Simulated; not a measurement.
# K2LiAlF6: a trial structure relaxed, part 3 of 3

Aim: relax K2LiAlF6 from this start, structure reported for this formula (Fm-3m, No. 225), and see where it ends.

DFT PBE, scalar-relativistic, plane waves, PAW.

### 4 The relaxation

Contents of input.yaml:

```yaml
crystal:
  lattice:
    - [0.0, 3.9903134406, 3.9903134406]
    - [3.9903134406, 0.0, 3.9903134406]
    - [3.9903134406, 3.9903134406, 0.0]
  atoms:
    - { symbol: K, position: [0.25, 0.25, 0.25] }
    - { symbol: K, position: [0.75, 0.75, 0.75] }
    - { symbol: Li, position: [0.5, 0.5, 0.5] }
    - { symbol: Al, position: [0.0, 0.0, 0.0] }
    - { symbol: F, position: [0.768806693, 0.231193307, 0.231193307] }
    - { symbol: F, position: [0.231193307, 0.768806693, 0.231193307] }
    - { symbol: F, position: [0.231193307, 0.768806693, 0.768806693] }
    - { symbol: F, position: [0.768806693, 0.231193307, 0.768806693] }
    - { symbol: F, position: [0.231193307, 0.231193307, 0.768806693] }
    - { symbol: F, position: [0.768806693, 0.768806693, 0.231193307] }
basis:
  ecutwfc: 420
kpoints:
  mp_grid: { grid: [6, 6, 6] }
hamiltonian:
  xc: pbe
scf:
  occupations: { method: gaussian, width: 0.02 }
output:
  forces: true
  stress: true
  eigenvalues: true
relax:
  adjacent_minimum: "off"
  f_tol: 0.01
  max_steps: 80
  cell: { stress_tol: 0.05 }
```

Started as:

```sh
$ dft run input.yaml --threads 1 --pin off --max-ram 2560MiB --backend cpu --events-out ev --progress --plain --runs-dir out
```

What it wrote:

```text
Warning: RAYON_NUM_THREADS=1 ignored (pool sized by the plan → 1); use --threads N
Engine: dft, aarch64-unknown-linux-gnu
Pseudopotentials: kind: paw
Pseudopotential: K, paw, valence charge 9, recommended cutoff 420 eV (normal), K.paw
Pseudopotential: Li, paw, valence charge 3, recommended cutoff 420 eV (normal), Li.paw
Pseudopotential: Al, paw, valence charge 3, recommended cutoff 420 eV (normal), Al.paw
Pseudopotential: F, paw, valence charge 7, recommended cutoff 420 eV (normal), F.paw
Functional definition: PBE
  parameter kappa = 0.804
  parameter beta = 0.06672455060314922
  exchange = pbe_x(kappa = kappa, mu = beta*pi^2/3)
  correlation = pbe_c(beta = beta)
Crystal: 10 atoms, lattice volume = 127.072 Å³
Basis set: ecut = 420 eV, 2445 PW (Γ), exchange–correlation on 80×80×80 points (8 copies of the dense FFT grid, shifted against one another)
Bands: 43, of which v1, the nominal top of the filled ones, is band 33 counted from 1 (32 counted from 0)
Symmetry: 48 space group operations
Space group: Fm-3m (ITA 225), of the structure as read, at distance tolerance 5.0e-5 Å
k-points: 16 of 216
Non-local potential: K, projectors of the file, l = 0: 3, l = 1: 2, l = 2: 2
Non-local potential: Li, projectors of the file, l = 0: 3, l = 1: 2, l = 2: 1
Non-local potential: Al, projectors of the file, l = 0: 2, l = 1: 2, l = 2: 1
Non-local potential: F, projectors of the file, l = 0: 2, l = 1: 2, l = 2: 1
PAW form: soft (Blöchl's): semilocal exchange-correlation on the pseudo side does not see the compensation charge
PAW one-centre angular grid: K, 110 points (default); XC on 64 Gauss nodes
PAW one-centre angular grid: Li, 110 points (default); XC on 64 Gauss nodes
PAW one-centre angular grid: Al, 110 points (default); XC on 64 Gauss nodes
PAW one-centre angular grid: F, 110 points (default); XC on 64 Gauss nodes
Initial density: superposition of atomic densities (neutral atoms: chi_scale 0, normalization atom), corrected by the library's trained network
Initial wavefunctions: pseudopotential atomic-orbital guess
Functional: x = pbe(κ = 0.804, μ = 0.2195149727645171), c = pbe(β = 0.06672455060314922)
SCF iter   1: F=—  HF=-8683.289197 eV  |F-HF|=—  |Δ(HF+E_count)|=         —  Δρ=4.45e-4  dr2=5.58e-5  ethr=1.77e-3  ⟨swp⟩=8.1  Hψ=3416  notcnv=0  defer=4
preconditioner: auto → Resta (q_TF=auto, 2.446 Å⁻¹)  ε∞=2.9  [insulator: Δε(μ)=7.460 eV  Ē_g=19.335 eV  σ=0.020 eV  W_gap=1.00  n_scr=26 (ndim 8)  ℏωp=26.4 eV  f_vac=0.026  D(μ)=0.00/eV (n_scr^D=0)  ε∞_Penn≈2.9]
SCF iter   2: F=—  HF=-8683.289368 eV  |F-HF|=—  |Δ(HF+E_count)|=   1.72e-4  Δρ=3.08e-4  dr2=5.71e-5  ethr=8.45e-8  ⟨swp⟩=2.9  Hψ=1483  notcnv=0  defer=50
SCF iter   3: F=—  HF=-8683.289565 eV  |F-HF|=—  |Δ(HF+E_count)|=   1.96e-4  Δρ=1.54e-4  dr2=1.35e-5  ethr=8.45e-8  ⟨swp⟩=2.0  Hψ=1089  notcnv=0  defer=50
SCF iter   4: F=—  HF=-8683.289587 eV  |F-HF|=—  |Δ(HF+E_count)|=   2.23e-5  Δρ=8.14e-5  dr2=5.29e-6  ethr=2.05e-8  ⟨swp⟩=3.0  Hψ=1277  notcnv=0  defer=50
SCF iter   5: F=—  HF=-8683.289586 eV  |F-HF|=—  |Δ(HF+E_count)|=   9.75e-7  Δρ=3.17e-5  dr2=9.27e-7  ethr=8.01e-9  ⟨swp⟩=2.8  Hψ=1071  notcnv=0  defer=50
SCF iter   6: F=-8683.289586 eV  HF=-8683.289586 eV  |F-HF|=7.82e-8  |Δ(HF+E_count)|=   1.58e-7  Δρ=9.72e-6  dr2=9.72e-8  ethr=1.52e-10  ⟨swp⟩=8.3  Hψ=3029  notcnv=0
SCF 1 converged in 6 iterations: F = -8683.289586 eV  dr2 = 9.72e-8
relax step   1: F+E_penalty+E_count = -8683.28958567 eV  Δ(F+E_penalty+E_count) = +0.000e0 eV  max|allowed force component| = 4.042e-4 eV/Å  Δτ_max = 0.0000 Å  P = +0.070 GPa  Ω = 127.072 Å³  (6 SCF iters, dr2 threshold 1.00e-7 eV, accepted)
Crystal: 10 atoms, lattice volume = 127.192 Å³
Initial density: handed on by an earlier stage of this run
Initial wavefunctions: those handed on with the density
iter 1 solved again at ethr=7.20e-9 eV; its pass at ethr=3.10e-3 eV (dr2=4.75e-6 eV) is discarded
SCF iter   1: F=—  HF=-8683.289329 eV  |F-HF|=—  |Δ(HF+E_count)|=         —  Δρ=8.46e-5  dr2=5.33e-6  ethr=7.20e-9  ⟨swp⟩=2.4  Hψ=2789  notcnv=0
preconditioner: auto → Resta (q_TF=auto, 2.446 Å⁻¹)  ε∞=2.9  [insulator: Δε(μ)=7.461 eV  Ē_g=19.334 eV  σ=0.020 eV  W_gap=1.00  n_scr=26 (ndim 8)  ℏωp=26.3 eV  f_vac=0.024  D(μ)=0.00/eV (n_scr^D=0)  ε∞_Penn≈2.9]
SCF iter   2: F=—  HF=-8683.289202 eV  |F-HF|=—  |Δ(HF+E_count)|=   1.27e-4  Δρ=4.53e-5  dr2=1.36e-6  ethr=7.20e-9  ⟨swp⟩=2.0  Hψ=1095  notcnv=0
SCF iter   3: F=—  HF=-8683.289201 eV  |F-HF|=—  |Δ(HF+E_count)|=   3.96e-7  Δρ=1.39e-5  dr2=1.83e-7  ethr=2.07e-9  ⟨swp⟩=2.8  Hψ=1265  notcnv=0
SCF iter   4: F=—  HF=-8683.289201 eV  |F-HF|=—  |Δ(HF+E_count)|=   4.24e-8  Δρ=4.07e-6  dr2=1.31e-8  ethr=2.78e-10  ⟨swp⟩=2.0  Hψ=976  notcnv=0
SCF iter   5: F=-8683.289201 eV  HF=-8683.289201 eV  |F-HF|=4.00e-10  |Δ(HF+E_count)|=   3.58e-9  Δρ=8.14e-7  dr2=3.08e-10  ethr=1.86e-11  ⟨swp⟩=4.7  Hψ=2035  notcnv=0
SCF 2 converged in 5 iterations: F = -8683.289201 eV  dr2 = 3.08e-10
relax step   2: F+E_penalty+E_count = -8683.28920126 eV  Δ(F+E_penalty+E_count) = +3.844e-4 eV  max|allowed force component| = 6.701e-4 eV/Å  Δτ_max = 0.0005 Å  P = +0.022 GPa  Ω = 127.192 Å³  energy of the carried Pulay correction = -4.187e-4 eV  (5 SCF iters, dr2 threshold 1.23e-8 eV, accepted)
Initial wavefunctions: pseudopotential atomic-orbital guess (no wavefunctions were taken with the density)
iter 1 solved again at ethr=1.21e-7 eV; its pass at ethr=3.10e-3 eV (dr2=8.01e-5 eV) is discarded
SCF iter   1: F=—  HF=-8683.290092 eV  |F-HF|=—  |Δ(HF+E_count)|=         —  Δρ=1.83e-5  dr2=7.18e-8  ethr=1.21e-7  ⟨swp⟩=3.9  Hψ=5162  notcnv=0  defer=2
preconditioner: auto → Resta (q_TF=auto, 2.446 Å⁻¹)  ε∞=2.9  [insulator: Δε(μ)=7.460 eV  Ē_g=19.333 eV  σ=0.020 eV  W_gap=1.00  n_scr=26 (ndim 8)  ℏωp=26.3 eV  f_vac=0.024  D(μ)=0.00/eV (n_scr^D=0)  ε∞_Penn≈2.9]
SCF iter   2: F=—  HF=-8683.289965 eV  |F-HF|=—  |Δ(HF+E_count)|=   1.26e-4  Δρ=7.78e-6  dr2=1.62e-8  ethr=1.09e-10  ⟨swp⟩=2.1  Hψ=1226  notcnv=0  defer=2
SCF iter   3: F=—  HF=-8683.289965 eV  |F-HF|=—  |Δ(HF+E_count)|=   1.22e-8  Δρ=3.58e-6  dr2=3.15e-9  ethr=2.46e-11  ⟨swp⟩=1.0  Hψ=685  notcnv=0  defer=2
SCF iter   4: F=-8683.289965 eV  HF=-8683.289965 eV  |F-HF|=6.91e-11  |Δ(HF+E_count)|=   3.43e-9  Δρ=3.38e-7  dr2=8.34e-11  ethr=1.00e-12  ⟨swp⟩=3.7  Hψ=2840  notcnv=0
SCF 3 converged in 4 iterations: F = -8683.289965 eV  dr2 = 8.34e-11
relax step   3: F+E_penalty+E_count = -8683.28996518 eV  Δ(F+E_penalty+E_count) = -7.639e-4 eV  max|allowed force component| = 6.567e-4 eV/Å  Δτ_max = 0.0000 Å  P = +0.030 GPa  Ω = 127.192 Å³  stress off target by 3.04e-2 GPa  SCF on the basis re-selected at this cell (its energy is not comparable with the rows above)  (4 SCF iters)
basis re-selected at this cell: Δ(F+E_penalty+E_count) = -7.639e-4 eV, ΔP = +0.008 GPa vs the last step (what re-selecting the basis moved, of the pressure what is left beyond the Pulay correction that the steps carried, after the strain that the cell walked since its last selection, with what the two solves' SCF thresholds leave and, on support functions, any second-order correction that the steps lacked; it is no measure of the basis error at this ecutwfc). This SCF's stress stands 3.04e-2 GPa from its target on what of the cell is left free (relax.cell.stress_tol is 5.00e-2 GPa) and its largest allowed force component is 6.57e-4 eV/Å (relax.f_tol is 1.00e-2 eV/Å): within both
SCF converged after 4 iterations
Free energy (F): -8683.289965 eV
Harris-Foulkes:  -8683.289965 eV  (|F-HF|=6.91e-11)
Internal energy: -8683.289965 eV  (E = F + TS)
E sigma→0 (E₀):  -8683.289965 eV
Fermi energy:    5.578008 eV
--- Per-component energies (eV) ---
  E_band       = -463.764913
  E_kinetic    = 1803.953170
  E_local      = -4504.459352  (includes V_loc(G=0)·N_el)
  E_nonlocal   = 440.746287
  E_hartree    = 1630.509909
  E_xc         = -805.272997
  E_vxc        = -993.694962  (∫ρ·V_xc dr)
  E_paw        = -3255.874495  (= ΣΔE_a)
  E_vpaw       = -471.342937  (= ΣTr[D̂ρ^β])
  E_aug_tail   = 0.012450  (compensation charges beyond the density's cutoff)
  E_ewald      = -3992.904937
  E_smearing   = -0.000000  (= −TS)
  E_closure    = -0.000000  (closes the sum)
  Σ components = -8683.289965   (vs F -8683.289965, Δ=0.00e0)
--- Forces (eV/Å), atoms counted from 1 ---
  atom   1  K      0.00000000     0.00000000     0.00000000
  atom   2  K     -0.00000000    -0.00000000    -0.00000000
  atom   3  Li     0.00000000    -0.00000000     0.00000000
  atom   4  Al    -0.00000000    -0.00000000     0.00000000
  atom   5  F      0.00065671     0.00000000     0.00000000
  atom   6  F      0.00000000     0.00065671    -0.00000000
  atom   7  F     -0.00065671    -0.00000000    -0.00000000
  atom   8  F     -0.00000000    -0.00065671     0.00000000
  atom   9  F      0.00000000     0.00000000     0.00065671
  atom  10  F      0.00000000     0.00000000    -0.00065671
  max |Σ_I F_I| component: 2.20e-18 eV/Å
--- Stress (GPa, compression-positive) ---
        0.030412      -0.000000      -0.000000
       -0.000000       0.030412      -0.000000
       -0.000000      -0.000000       0.030412
  P = ⅓ Tr σ = 0.0304 GPa (0.304 kbar)
--- Band table (eV; the first three rows and the last of 16) ---
  k-point 0: bands = ["-39.9425", "-23.7211", "-23.6596", "-18.6363", "-18.0143", "-18.0143", "-18.0143", "-17.7369", "-17.7369", "-7.3870", "-7.3870", "-7.3870", "-7.2066", "-7.2066", "-7.2066", "-2.6157", "-1.0197", "-1.0197", "-1.0197", "-0.0025", "-0.0025", "-0.0025", "0.6339", "0.6339", "1.1689", "1.1689", "1.1689", "1.4259", "1.4259", "1.4259", "1.8481", "1.8481", "1.8481", "9.3078", "12.0860", "12.0860", "12.1780", "12.1780", "12.1780", "14.2728", "14.2728", "14.2728", "14.9947"]
  k-point 1: bands = ["-39.9425", "-23.7155", "-23.6624", "-18.6276", "-18.0378", "-18.0048", "-18.0048", "-17.7487", "-17.7487", "-7.3652", "-7.3652", "-7.3395", "-7.2080", "-7.2080", "-7.1845", "-2.5419", "-1.0836", "-0.9391", "-0.9391", "-0.0505", "0.0216", "0.0216", "0.5593", "0.5593", "1.0958", "1.0958", "1.2010", "1.2322", "1.4077", "1.4077", "1.7800", "1.7800", "1.8113", "9.6375", "12.2411", "12.2668", "12.2668", "12.4340", "12.4340", "14.3226", "14.3226", "14.3629", "15.0325"]
  k-point 2: bands = ["-39.9425", "-23.7015", "-23.6709", "-18.6074", "-18.0871", "-17.9826", "-17.9826", "-17.7755", "-17.7755", "-7.3122", "-7.3122", "-7.2354", "-7.2198", "-7.2198", "-7.1468", "-2.3781", "-1.2152", "-0.7306", "-0.7306", "-0.1220", "0.0663", "0.0663", "0.3735", "0.3735", "0.8243", "0.9281", "0.9281", "1.2806", "1.3808", "1.3808", "1.6588", "1.6588", "1.7236", "10.4565", "12.1676", "12.7286", "12.7286", "13.0370", "13.0370", "14.3643", "14.3643", "14.5793", "14.7643"]
  k-point 15: bands = ["-39.9425", "-23.6878", "-23.6779", "-18.5792", "-18.0506", "-18.0273", "-18.0176", "-17.8282", "-17.7529", "-7.2630", "-7.2503", "-7.2201", "-7.1857", "-7.1418", "-7.1173", "-2.0960", "-0.9483", "-0.8661", "-0.7391", "-0.3177", "-0.0060", "0.0307", "0.3021", "0.4078", "0.7645", "0.9023", "0.9616", "1.0607", "1.1397", "1.2082", "1.3269", "1.4967", "1.7328", "12.2522", "12.3859", "12.7860", "12.9622", "13.2769", "13.8042", "13.9002", "14.6388", "14.7024", "14.7262"]
--- Relaxed structure (2 steps of the walk, 2 accepted, 1 SCFs on fresh bases) ---
  F+E_penalty+E_count = -8683.28996518 eV   max|allowed force component| = 6.567e-4 eV/Å   (the final SCF, on the basis selected at the relaxed cell)
  cell:  # Å, volume = 127.1922 Å³
    - [-1.273843008223897e-35, 3.9915673536355967, 3.9915673536355967]
    - [3.9915673536355967, 1.019074406579118e-34, 3.9915673536355967]
    - [3.9915673536355967, 3.9915673536355967, 1.2738430082238976e-35]
  atoms:
    - { symbol: K, position: [0.25, 0.25, 0.25] }
    - { symbol: K, position: [0.75, 0.75, 0.75] }
    - { symbol: Li, position: [0.5, 0.5, 0.5] }
    - { symbol: Al, position: [-2.037813924817569e-21, 6.792713082725366e-22, -6.792713082724979e-22] }
    - { symbol: F, position: [0.768863543566374, 0.2311364564336263, 0.23113645643362635] }
    - { symbol: F, position: [0.2311364564336263, 0.768863543566374, 0.23113645643362635] }
    - { symbol: F, position: [0.23113645643362635, 0.7688635435663739, 0.7688635435663739] }
    - { symbol: F, position: [0.7688635435663739, 0.23113645643362635, 0.7688635435663739] }
    - { symbol: F, position: [0.2311364564336263, 0.2311364564336263, 0.768863543566374] }
    - { symbol: F, position: [0.7688635435663739, 0.7688635435663739, 0.23113645643362635] }
```

It took 16 s on 1 thread of Arm Neoverse V1, shared host; peak memory 0.41 GiB.

Relaxation path:

```
step  E - E(step 1) (eV/cell)  largest force component (eV/Å)  pressure (GPa)  volume (Å³)
   1                   0.0000                          0.0004            0.07       127.07
   2                   0.0004                          0.0007            0.02       127.19
   3                  -0.0004                          0.0007            0.03       127.19
```

Step 1 is the start. Step 3 repeats the geometry before it on a plane-wave basis chosen anew for that cell, so its energy need not be comparable with the rows above.

Lengths and angles in the start's conventional setting:

|  | before | after | change |
| --- | --- | --- | --- |
| a (Å) | 7.981 | 7.983 | 0.0 % |
| b (Å) | 7.981 | 7.983 | 0.0 % |
| c (Å) | 7.981 | 7.983 | 0.0 % |
| volume (Å³/atom) | 12.71 | 12.72 | +0.1 % |
| shortest distance (Å) | 1.845 | 1.845 | 0.0 % |
| space group (0.01 Å) | Fm-3m | Fm-3m | same |

Forces and stress were held to the start's 48 operations: a distortion of lower symmetry was not tested.

### 5 Changing settings: ecutwfc 300 eV, basis.precision f64, eigensolver.kind davidson, scf.algorithm density_mixing

Contents of input.yaml:

```yaml
crystal:
  lattice:
    - [0.0, 3.9915673536, 3.9915673536]
    - [3.9915673536, 0.0, 3.9915673536]
    - [3.9915673536, 3.9915673536, 0.0]
  atoms:
    - { symbol: K, position: [0.25, 0.25, 0.25] }
    - { symbol: K, position: [0.75, 0.75, 0.75] }
    - { symbol: Li, position: [0.5, 0.5, 0.5] }
    - { symbol: Al, position: [0.0, 0.0, 0.0] }
    - { symbol: F, position: [0.7688635436, 0.2311364564, 0.2311364564] }
    - { symbol: F, position: [0.2311364564, 0.7688635436, 0.2311364564] }
    - { symbol: F, position: [0.2311364564, 0.7688635436, 0.7688635436] }
    - { symbol: F, position: [0.7688635436, 0.2311364564, 0.7688635436] }
    - { symbol: F, position: [0.2311364564, 0.2311364564, 0.7688635436] }
    - { symbol: F, position: [0.7688635436, 0.7688635436, 0.2311364564] }
basis:
  ecutwfc: "300 eV"
  precision: f64
kpoints:
  mp_grid: { grid: [6, 6, 6] }
hamiltonian:
  xc: pbe
scf:
  occupations: { method: gaussian, width: 0.02 }
  eigensolver: { kind: davidson }
  algorithm: density_mixing
output:
  forces: true
  eigenvalues: true
  stress: true
```

Started as:

```sh
$ dft run input.yaml --threads 1 --pin off --max-ram 2560MiB --backend cpu --events-out ev --progress --plain --runs-dir out
```

What it wrote, cut to the lines that bear on the results:

```text
Warning: basis.ecutwfc = 300 eV is below the records' recommended 420 eV, and the density's cutoff is lower with it unless basis.ecutrho_ratio is high enough to keep the records' density cutoff: compare with a run at a higher cutoff
Warning: RAYON_NUM_THREADS=1 ignored (pool sized by the plan → 1); use --threads N
[...]
Pseudopotentials: kind: paw
Pseudopotential: K, paw, valence charge 9, recommended cutoff 420 eV (normal), K.paw
Pseudopotential: Li, paw, valence charge 3, recommended cutoff 420 eV (normal), Li.paw
[...]
  atom   2  K      0.00000000    -0.00000000    -0.00000000
  atom   3  Li     0.00000000    -0.00000000    -0.00000000
  atom   4  Al    -0.00000000     0.00000000    -0.00000000
  atom   5  F     -0.18281681    -0.00000000    -0.00000000
  atom   6  F      0.00000000    -0.18281681     0.00000000
  atom   7  F      0.18281681     0.00000000    -0.00000000
  atom   8  F     -0.00000000     0.18281681     0.00000000
[...]
--- Stress (GPa, compression-positive) ---
       -0.353109      -0.000000      -0.000000
       -0.000000      -0.353109       0.000000
       -0.000000      -0.000000      -0.353109
  P = ⅓ Tr σ = -0.3531 GPa (-3.531 kbar)
--- Band table (eV; the first three rows and the last of 16) ---
[...]
```

Run time: 4.9 s. Hardware: 1 thread of Arm Neoverse V1, shared host; peak memory 0.34 GiB.

```
    run     ending    energy change  pressure (GPa)  gap (eV)  force (eV/Å)  cycles   time
 step 4  converged                0             0.0      7.46          0.00       -   16 s
variant  converged  +386.1 meV/atom            -0.4      7.46          0.18       6  4.9 s
```

Changing the cutoff, arithmetic precision and solver moves the energy by +386.1 meV/atom, and the pressure goes from 0.0 to -0.4 GPa and the largest force goes from 0.00 to 0.18 eV/Å. The lower cutoff gives the higher energy: the smaller basis describes the state less well. The log warns that the cutoff is under what these potentials recommend, so the shift is basis error. The variant is not converged in its settings.

### 6 Results

What follows sums up all 3 parts. Changes of volume or cell count from the first structure of part 1.

Formation energies count from the elements, computed with the same settings in runs not shown here.

```
                          quantity                                                                      value
               cell (conventional)  a = 7.983 Å, b = 7.983 Å, c = 7.983 Å, α = 90.00°, β = 90.00°, γ = 90.00°
                       space group                                                            Fm-3m (No. 225)
                            volume                                                              12.72 Å³/atom
                   gap on the mesh                                                                    7.46 eV
formation energy from the elements                                                             -3.197 eV/atom
```

In words: The space group stayed Fm-3m, and from the first guess the volume went from 12.06 to 12.72 Å³/atom. With -3.20 eV/atom it lies under the elements, which doesn't yet make it stable against other compounds of them.

These are semilocal Kohn-Sham gaps, which aren't the measured quantity. Such gaps usually fall short of the measured ones.
